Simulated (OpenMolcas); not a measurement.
**Os⁶⁺ among point charges: CASSCF and CASPT2 levels and susceptibility**

Aim: the splitting of the states of Os⁶⁺ in the field of 6 point charges, its lowest levels with spin-orbit coupling and its magnetic susceptibility.

The numbers are computed with OpenMolcas 26.06 (state-averaged CASSCF and CASPT2, spin-orbit coupling by RASSI with atomic mean-field integrals), except any that are marked as measured or tabulated.

**1. The system**

```
Species                           : Os⁶⁺ (osmium, Z = 76, 70 electrons)
Basis                             : ANO-RCC-VDZP [7s6p4d2f1g], 68 functions
Scalar Hamiltonian                : DKH2, point nucleus
Inactive shells                   : 1s 2s 2p 3s 3p 3d 4s 4p 4d 4f 5s 5p
Active space                      : 2 electrons in 5 orbitals (5d)
Some configurations of this space : 5d²
Orbitals                          : optimised for each spin and parity, averaged over all roots
```

The outer shells:

5d2
```
5d [↑ ][↑ ][  ][  ][  ]
```

The ion sits among 6 point charges of -1.7 e arranged as a tetragonal octahedron (D4h), 1.97 Å from the ion, with the axial distance 1.556 Å.

Each step is its own input file, run in one work folder so that later steps find the files of earlier ones. Labels, J, g values, rates, χT and fits are worked out afterwards by a script from the matrices that RASSI stores. The input lists half of the charges; inversion (Group=XYZ) makes the rest.

**2. Basis and integrals**

The input, a.inp:

```
&GATEWAY
Coord
1

Os 0.0 0.0 0.0
Basis=ANO-RCC-VDZP
Group=XYZ
NoMove
AngMom=0.0 0.0 0.0
AMFI
XField
3 Angstrom 0
1.970000 0.000000 0.000000 -1.700000
0.000000 1.970000 0.000000 -1.700000
0.000000 0.000000 1.556300 -1.700000
&SEWARD
```

Started as:

```console
$ OMP_NUM_THREADS=1 MOLCAS_MEM=1689 MOLCAS_PROJECT=a pymolcas a.inp > a.log
```

The program printed:

```text
Basis set label: OS.ANO-RCC...7S6P4D2F1G.

      Electronic valence basis set:
      ------------------
      Associated Effective Charge  76.000000 au
      Associated Actual Charge     76.000000 au
      Nuclear Model: Point charge

      Shell  nPrim  nBasis  Cartesian Spherical Contaminant
         s      24       7        X
         p      21       6        X
         d      15       4                 X
         f      11       2                 X
         g       4       1                 X
                  Relativistic Douglas-Kroll-Hess integrals:
                    - DKH order of Hamiltonian: 2
                    - DKH order of Properties : 0
                  Atomic mean-field integrals
```

**3. CASSCF: triplets of even parity, 10 roots**

The input, a.inp:

```
&RASSCF
FileOrb=start.orb
Symmetry=1
Spin=3
nActEl=2 0 0
Inactive=15 19
Ras2=5 0
CIRoot=10 10 1
SDav=10
CIMx=300
Iter=120 100
PrWF=0.3
OrbListing=Nothing
MaxOrb=0
>>> COPY $Project.JobIph JOB001
```

start.orb holds the contracted functions of the basis, ordered by shell, or the orbitals of the step before.

The program printed (excerpt; [...] marks lines left out):

```text
[...]
      Number of active orbitals                  5
[...]
      Spin quantum number                      1.0
[...]
      Active orbitals                            5   0
[...]
      Number of CSFs                            10
      Number of root(s) required                10
[...]
      Convergence after  8 iterations
[...]
      Natural orbitals and occupation numbers for root  1
      sym 1:   0.935925   0.064075   0.064075   0.000000   0.935925
      Natural orbitals and occupation numbers for root  2
      sym 1:   0.935925   0.935925  -0.000000   0.064075   0.064075
      Natural orbitals and occupation numbers for root  3
      sym 1:   0.611785   0.611785  -0.000000   0.388215   0.388215
::    RASSCF root number  1 Total energy: -17247.65272201
::    RASSCF root number  2 Total energy: -17247.65272201
::    RASSCF root number  3 Total energy: -17247.63622962
[...]
::    RASSCF root number  7 Total energy: -17247.57368314
::    RASSCF root number  8 Total energy: -17247.53720501
::    RASSCF root number  9 Total energy: -17247.48559170
::    RASSCF root number 10 Total energy: -17247.48559170
```

**4. CASSCF: singlets of even parity, 15 roots**

The input, a.inp:

```
&RASSCF
FileOrb=start.orb
Symmetry=1
Spin=1
nActEl=2 0 0
Inactive=15 19
Ras2=5 0
CIRoot=15 15 1
SDav=15
CIMx=300
Iter=120 100
PrWF=0.3
OrbListing=Nothing
MaxOrb=0
>>> COPY $Project.JobIph JOB002
```

Started as:

```console
$ OMP_NUM_THREADS=1 MOLCAS_MEM=1689 MOLCAS_PROJECT=a pymolcas a.inp > a.log
```

The program printed (excerpt; [...] marks lines left out):

```text
[...]
      Number of active orbitals                  5
[...]
      Spin quantum number                      0.0
[...]
      Active orbitals                            5   0
[...]
      Number of CSFs                            15
      Number of root(s) required                15
[...]
      Convergence after  7 iterations
[...]
      Natural orbitals and occupation numbers for root  1
      sym 1:   0.076896   1.826754   0.019127   0.000328   0.076896
      Natural orbitals and occupation numbers for root  2
      sym 1:   0.096037   0.903963  -0.000000   0.096037   0.903963
      Natural orbitals and occupation numbers for root  3
      sym 1:   0.903963   0.903963  -0.000000   0.096037   0.096037
::    RASSCF root number  1 Total energy: -17247.61775489
::    RASSCF root number  2 Total energy: -17247.59277459
::    RASSCF root number  3 Total energy: -17247.59277459
[...]
::    RASSCF root number 12 Total energy: -17247.46105443
::    RASSCF root number 13 Total energy: -17247.45074217
::    RASSCF root number 14 Total energy: -17247.45074217
::    RASSCF root number 15 Total energy: -17247.32016683
```

**5. State interaction with spin-orbit coupling**

The input, a.inp:

```
&RASSI
NrOfJobIphs=2 10 15
1 2 3 4 5 6 7 8 9 10
1 2 3 4 5 6 7 8 9 10 11 12 13 14 15
IphNames
JOB001
JOB002
EJob
SpinOrbit
DIPRint=1.0
SOCoupling=1000.0
Subsets=2
Property=9
'ANGMOM' 1 'ANGMOM' 2 'ANGMOM' 3 'MLTPL  1' 1 'MLTPL  1' 2 'MLTPL  1' 3
'AMFI' 1 'AMFI' 2 'AMFI' 3
SOProperty=3
'ANGMOM' 1 'ANGMOM' 2 'ANGMOM' 3
```

The program printed (excerpt; [...] marks lines left out):

```text
SPIN-FREE ENERGIES:
  (Shifted by EMIN (a.u.) =     -17247.6527220059)
 SF State       Relative EMIN(au)   Rel lowest level(eV)    D:o, cm**(-1)      L_eff
     1             0.0000000000        0.0000000000              0.0000         2.9
     2             0.0000000000        0.0000000000              0.0000         2.9
     3             0.0164923820        0.4487805774           3619.6595         2.7
    11             0.0349671150        0.9515036727           7674.3947         3.1
     5             0.0396379997        1.0786049210           8699.5354         2.8
     4             0.0396379997        1.0786049210           8699.5354         2.8
    12             0.0599474175        1.6312523325          13156.9374         2.7
    13             0.0599474175        1.6312523325          13156.9374         2.7
     6             0.0681372919        1.8541101666          14954.4070         1.5
    14             0.0712292647        1.9382470348          15633.0166         4.0
[...]
Eigenvalues of complex Hamiltonian:
   -----------------------------------
  (Shifted by EMIN (a.u.) =     -17247.6527220059)
 SO State       Relative EMIN(au)   Rel lowest level(eV)    D:o, cm**(-1)     J-value
     1            -0.0427636789        0.0000000000              0.0000         1.2
     2            -0.0420217790        0.0201881258            162.8282         1.8
     3            -0.0400122515        0.0748701541            603.8685         1.4
     4            -0.0262801852        0.4485387130           3617.7087         1.9
     5            -0.0262801852        0.4485387128           3617.7087         1.9
     6             0.0064799181        1.3399865368          10807.7203         2.4
     7             0.0078988893        1.3785987106          11119.1485         1.8
     8             0.0078988893        1.3785987105          11119.1485         1.8
     9             0.0204666071        1.7205837354          13877.4437         2.5
    10             0.0204666071        1.7205837357          13877.4437         2.5
    11             0.0282976852        1.9336782248          15596.1667         2.2
[...]
```

These steps: 6 s of run time, 1 thread, shared host.

Spin-free states, with their symmetry labels:

| state | degeneracy | E (cm-1) | free-ion L (%) |
| --- | --- | --- | --- |
| 3E | 2 | 0 | F (94) |
| 3A2 | 1 | 3620 | F (83) |
| 1A1 | 1 | 7674 | G (52) |
| 3E | 2 | 8700 | F (87) |
| 1E | 2 | 13157 | D (72) |
| 3A2 | 1 | 14954 | P (83) |
| 1A2 | 1 | 15633 | G (100) |
| 3B2 | 1 | 17347 | F (100) |
| 1A1 | 1 | 21811 | G (63) |
| 1B2 | 1 | 22983 | D (67) |
| 1E | 2 | 23116 | G (80) |
| 1B1 | 1 | 23234 | D (57) |
| 3B1 | 1 | 25353 | F (100) |
| 1B2 | 1 | 34222 | G (67) |
| 3E | 2 | 36681 | P (81) |
| 1A1 | 1 | 40690 | G (57) |
| 1B1 | 1 | 42066 | G (57) |
| 1E | 2 | 44329 | G (92) |
| 1A1 | 1 | 72987 | S (58) |

With spin-orbit coupling:

```json
{"E (cm-1)": "0.0", "Degeneracy": "1", "Label": "B1", "2S+1": "3", "g": ""}
{"E (cm-1)": "162.8", "Degeneracy": "1", "Label": "A1", "2S+1": "3", "g": ""}
{"E (cm-1)": "603.9", "Degeneracy": "1", "Label": "B2", "2S+1": "3", "g": ""}
{"E (cm-1)": "3618", "Degeneracy": "2", "Label": "E", "2S+1": "3", "g": "0.00 0.00 1.12"}
{"E (cm-1)": "10808", "Degeneracy": "1", "Label": "A2", "2S+1": "3", "g": ""}
{"E (cm-1)": "11119", "Degeneracy": "2", "Label": "E", "2S+1": "3", "g": "0.00 0.00 4.10"}
{"E (cm-1)": "13877", "Degeneracy": "2", "Label": "E", "2S+1": "3", "g": "0.00 0.00 2.66"}
{"E (cm-1)": "15596", "Degeneracy": "1", "Label": "A1", "2S+1": "3", "g": ""}
{"E (cm-1)": "16107", "Degeneracy": "1", "Label": "A1", "2S+1": "3", "g": ""}
{"E (cm-1)": "16714", "Degeneracy": "1", "Label": "B2", "2S+1": "3", "g": ""}
{"E (cm-1)": "17536", "Degeneracy": "1", "Label": "B1", "2S+1": "3", "g": ""}
{"E (cm-1)": "18391", "Degeneracy": "1", "Label": "A2", "2S+1": "3", "g": ""}
{"E (cm-1)": "21591", "Degeneracy": "1", "Label": "A1", "2S+1": "3", "g": ""}
{"E (cm-1)": "23040", "Degeneracy": "2", "Label": "E", "2S+1": "3", "g": "0.00 0.00 3.07"}
{"E (cm-1)": "25564", "Degeneracy": "2", "Label": "E", "2S+1": "3", "g": "0.00 0.00 1.99"}
{"E (cm-1)": "25782", "Degeneracy": "1", "Label": "A1", "2S+1": "3", "g": ""}
{"E (cm-1)": "27640", "Degeneracy": "1", "Label": "B1", "2S+1": "3", "g": ""}
{"E (cm-1)": "27956", "Degeneracy": "2", "Label": "E", "2S+1": "1", "g": "0.00 0.00 2.01"}
{"E (cm-1)": "28553", "Degeneracy": "1", "Label": "A2", "2S+1": "1", "g": ""}
{"E (cm-1)": "30927", "Degeneracy": "1", "Label": "B2", "2S+1": "1", "g": ""}
{"E (cm-1)": "31112", "Degeneracy": "1", "Label": "B1", "2S+1": "1", "g": ""}
{"E (cm-1)": "32724", "Degeneracy": "2", "Label": "E", "2S+1": "1", "g": "0.00 0.00 0.14"}
{"E (cm-1)": "33108", "Degeneracy": "1", "Label": "A1", "2S+1": "1", "g": ""}
{"E (cm-1)": "33986", "Degeneracy": "1", "Label": "B2", "2S+1": "3", "g": ""}
```

Principal g values are given for doublets only; a zero marks a field direction without first-order Zeeman splitting.

Powder χT (cm³ K/mol): 0.00 at 2 K, 0.00 at 5 K, 0.00 at 10 K, 0.01 at 20 K, 0.01 at 50 K, 0.03 at 100 K, 0.04 at 150 K, 0.05 at 200 K, 0.06 at 250 K, 0.06 at 300 K.

Orbitals of the lowest block (energies include the constant potential of the surroundings):

| shell | space | energy (hartree) | mean occupation | ⟨r²⟩ (bohr²) |
| --- | --- | --- | --- | --- |
| 1s | inactive | -2723.7493 | 2.000 | 0.000402 |
| 2s | inactive | -480.0359 | 2.000 | 0.00656 |
| 2p | inactive | -419.8623 | 6.000 | 0.00546 |
| 3s | inactive | -114.0718 | 2.000 | 0.0428 |
| 3p | inactive | -95.9741 | 6.000 | 0.0435 |
| 3d | inactive | -74.8210 | 10.000 | 0.0364 |
| 4s | inactive | -25.3102 | 2.000 | 0.211 |
| 4p | inactive | -19.2350 | 6.000 | 0.239 |
| 4d | inactive | -11.3559 | 10.000 | 0.277 |
| 4f | inactive | -2.5906 | 14.000 | 0.365 |
| 5s | inactive | -3.8549 | 2.000 | 1.14 |
| 5p | inactive | -2.1060 | 6.000 | 1.44 |
| 5d | RAS2 |  | 2.000 | 2.40 |

**6. CASPT2: IPEA 0.25, imaginary shift 0.1 (closed shells correlated: 5s 5p)**

The input, a.inp:

```
>>> COPY JOB001 $Project.JobIph
&CASPT2
Multistate=10 1 2 3 4 5 6 7 8 9 10
NoMult
Frozen=14 16
IPEA=0.25
Imaginary=0.1
MaxIter=60
WThr=0.0 0.3 0.05
PrWF=0.5
NoMix
>>> COPY JOB002 $Project.JobIph
&CASPT2
Multistate=15 1 2 3 4 5 6 7 8 9 10 11 12 13 14 15
NoMult
Frozen=14 16
IPEA=0.25
Imaginary=0.1
MaxIter=60
WThr=0.0 0.3 0.05
PrWF=0.5
NoMix
```

The program printed (excerpt; [...] marks lines left out):

```text
[...]
      Active orbitals                            5   0
[...]
      E2 (Variational):          -0.1546610101
      Total energy:          -17247.8073830160
[...]
::    CASPT2 Root  1     Total energy: -17247.80738302
::    CASPT2 Root  2     Total energy: -17247.80738301
[...]
::    CASPT2 Root 12     Total energy: -17247.62157453
::    CASPT2 Root 13     Total energy: -17247.61097778
::    CASPT2 Root 14     Total energy: -17247.61097775
::    CASPT2 Root 15     Total energy: -17247.48558104
```

This run: 2.7 s of run time, 1 thread, shared host.

SS-CASPT2: lowest energy less the reference's lowest, -0.1547 hartree; reference weights 0.972 to 0.976.

States without spin-orbit coupling:

| state | degeneracy | E (cm-1) | free-ion L (%) |
| --- | --- | --- | --- |
| 3E | 2 | 0 | F (94) |
| 3A2 | 1 | 3300 | F (83) |
| 1A1 | 1 | 7126 | G (52) |
| 3E | 2 | 8657 | F (87) |
| 1E | 2 | 11716 | D (72) |
| 3A2 | 1 | 13658 | P (83) |
| 1A2 | 1 | 14775 | G (100) |
| 3B2 | 1 | 17518 | F (100) |
| 1A1 | 1 | 21106 | G (63) |
| 1B2 | 1 | 21512 | D (67) |
| 1B1 | 1 | 21900 | D (57) |
| 1E | 2 | 21912 | G (80) |
| 3B1 | 1 | 25579 | F (100) |
| 1B2 | 1 | 32853 | G (67) |
| 3E | 2 | 35460 | P (81) |
| 1A1 | 1 | 38130 | G (57) |
| 1B1 | 1 | 40780 | G (57) |
| 1E | 2 | 43106 | G (92) |
| 1A1 | 1 | 70627 | S (58) |

With spin-orbit coupling:

```csv
E (cm-1),Degeneracy,Label,2S+1,g
0,1,A1,3,
54,1,B1,3,
630,1,B2,3,
3460,2,E,3,0.00 0.00 1.23
10870,1,A2,3,
11100,2,E,3,0.00 0.00 4.28
13380,2,E,3,0.00 0.00 2.79
15470,1,A1,3,
15730,1,A1,3,
16770,1,B2,3,
17610,1,B1,3,
18210,1,A2,3,
20550,1,A1,3,
22200,2,E,3,0.00 0.00 3.08
25320,2,E,3,0.00 0.00 2.80
25570,1,A1,3,
27460,2,E,3,0.00 0.00 1.13
27680,1,B1,3,
28090,1,A2,1,
29760,1,B2,1,
30040,1,B1,1,
31900,2,E,1,0.00 0.00 0.16
32530,1,A1,1,
33750,1,B2,3,
```

Powder χT (cm³ K/mol): 0.00 at 2 K, 0.00 at 5 K, 0.00 at 10 K, 0.00 at 20 K, 0.01 at 50 K, 0.02 at 100 K, 0.03 at 150 K, 0.04 at 200 K, 0.05 at 250 K, 0.06 at 300 K.

**7. The methods side by side**

A. CASSCF
B. SS-CASPT2, IPEA 0.25, imaginary shift 0.1 (closed shells correlated: 5s 5p)

| method | ground state | first state of that spin (cm-1) | first gap with spin-orbit (cm-1) | χT at 300 K |
| --- | --- | --- | --- | --- |
| A | 3E | 3A2 3620 | 162.8 | 0.06 |
| B | 3E | 3A2 3300 | 54.5 | 0.06 |

**8. Summary of results**

```
                                            quantity                                                                        value
                                              method  SS-CASPT2, IPEA 0.25, imaginary shift 0.1 (closed shells correlated: 5s 5p)
                              spin-free ground state                                               3E, 2-fold in its orbital part
first state of the same spin within the active space                                                             3A2 at 3300 cm⁻¹
                                        lowest level                                                                    1-fold A1
                                          next level                                                                    54.5 cm⁻¹
                                         χT at 300 K                                                               0.06 cm³ K/mol
                           effective moment at 300 K                                                                      0.67 μB
```

Cost by method:

| method | time of its own steps | time with the reference |
| --- | --- | --- |
| A. CASSCF | 6 s | 6 s |
| B. SS-CASPT2, IPEA 0.25, imaginary shift 0.1, +5s 5p | 2.7 s | 8.7 s |

Times are of one thread on a shared host.

The spin-free ground state (3E) comes to 94 % from free-ion F terms and keeps the highest spin of the shell. χT at 300 K is 0.06, against 1.00 cm³ K/mol for the spin alone, so spin-orbit coupling lowers it. The field of point charges can differ much from that of real complexes. This is an electrostatic model: the charges have no orbitals.

Of two timed runs behind this, the shorter took 2.7 s of wall time and the longer 6 s, on one thread (processor not recorded).
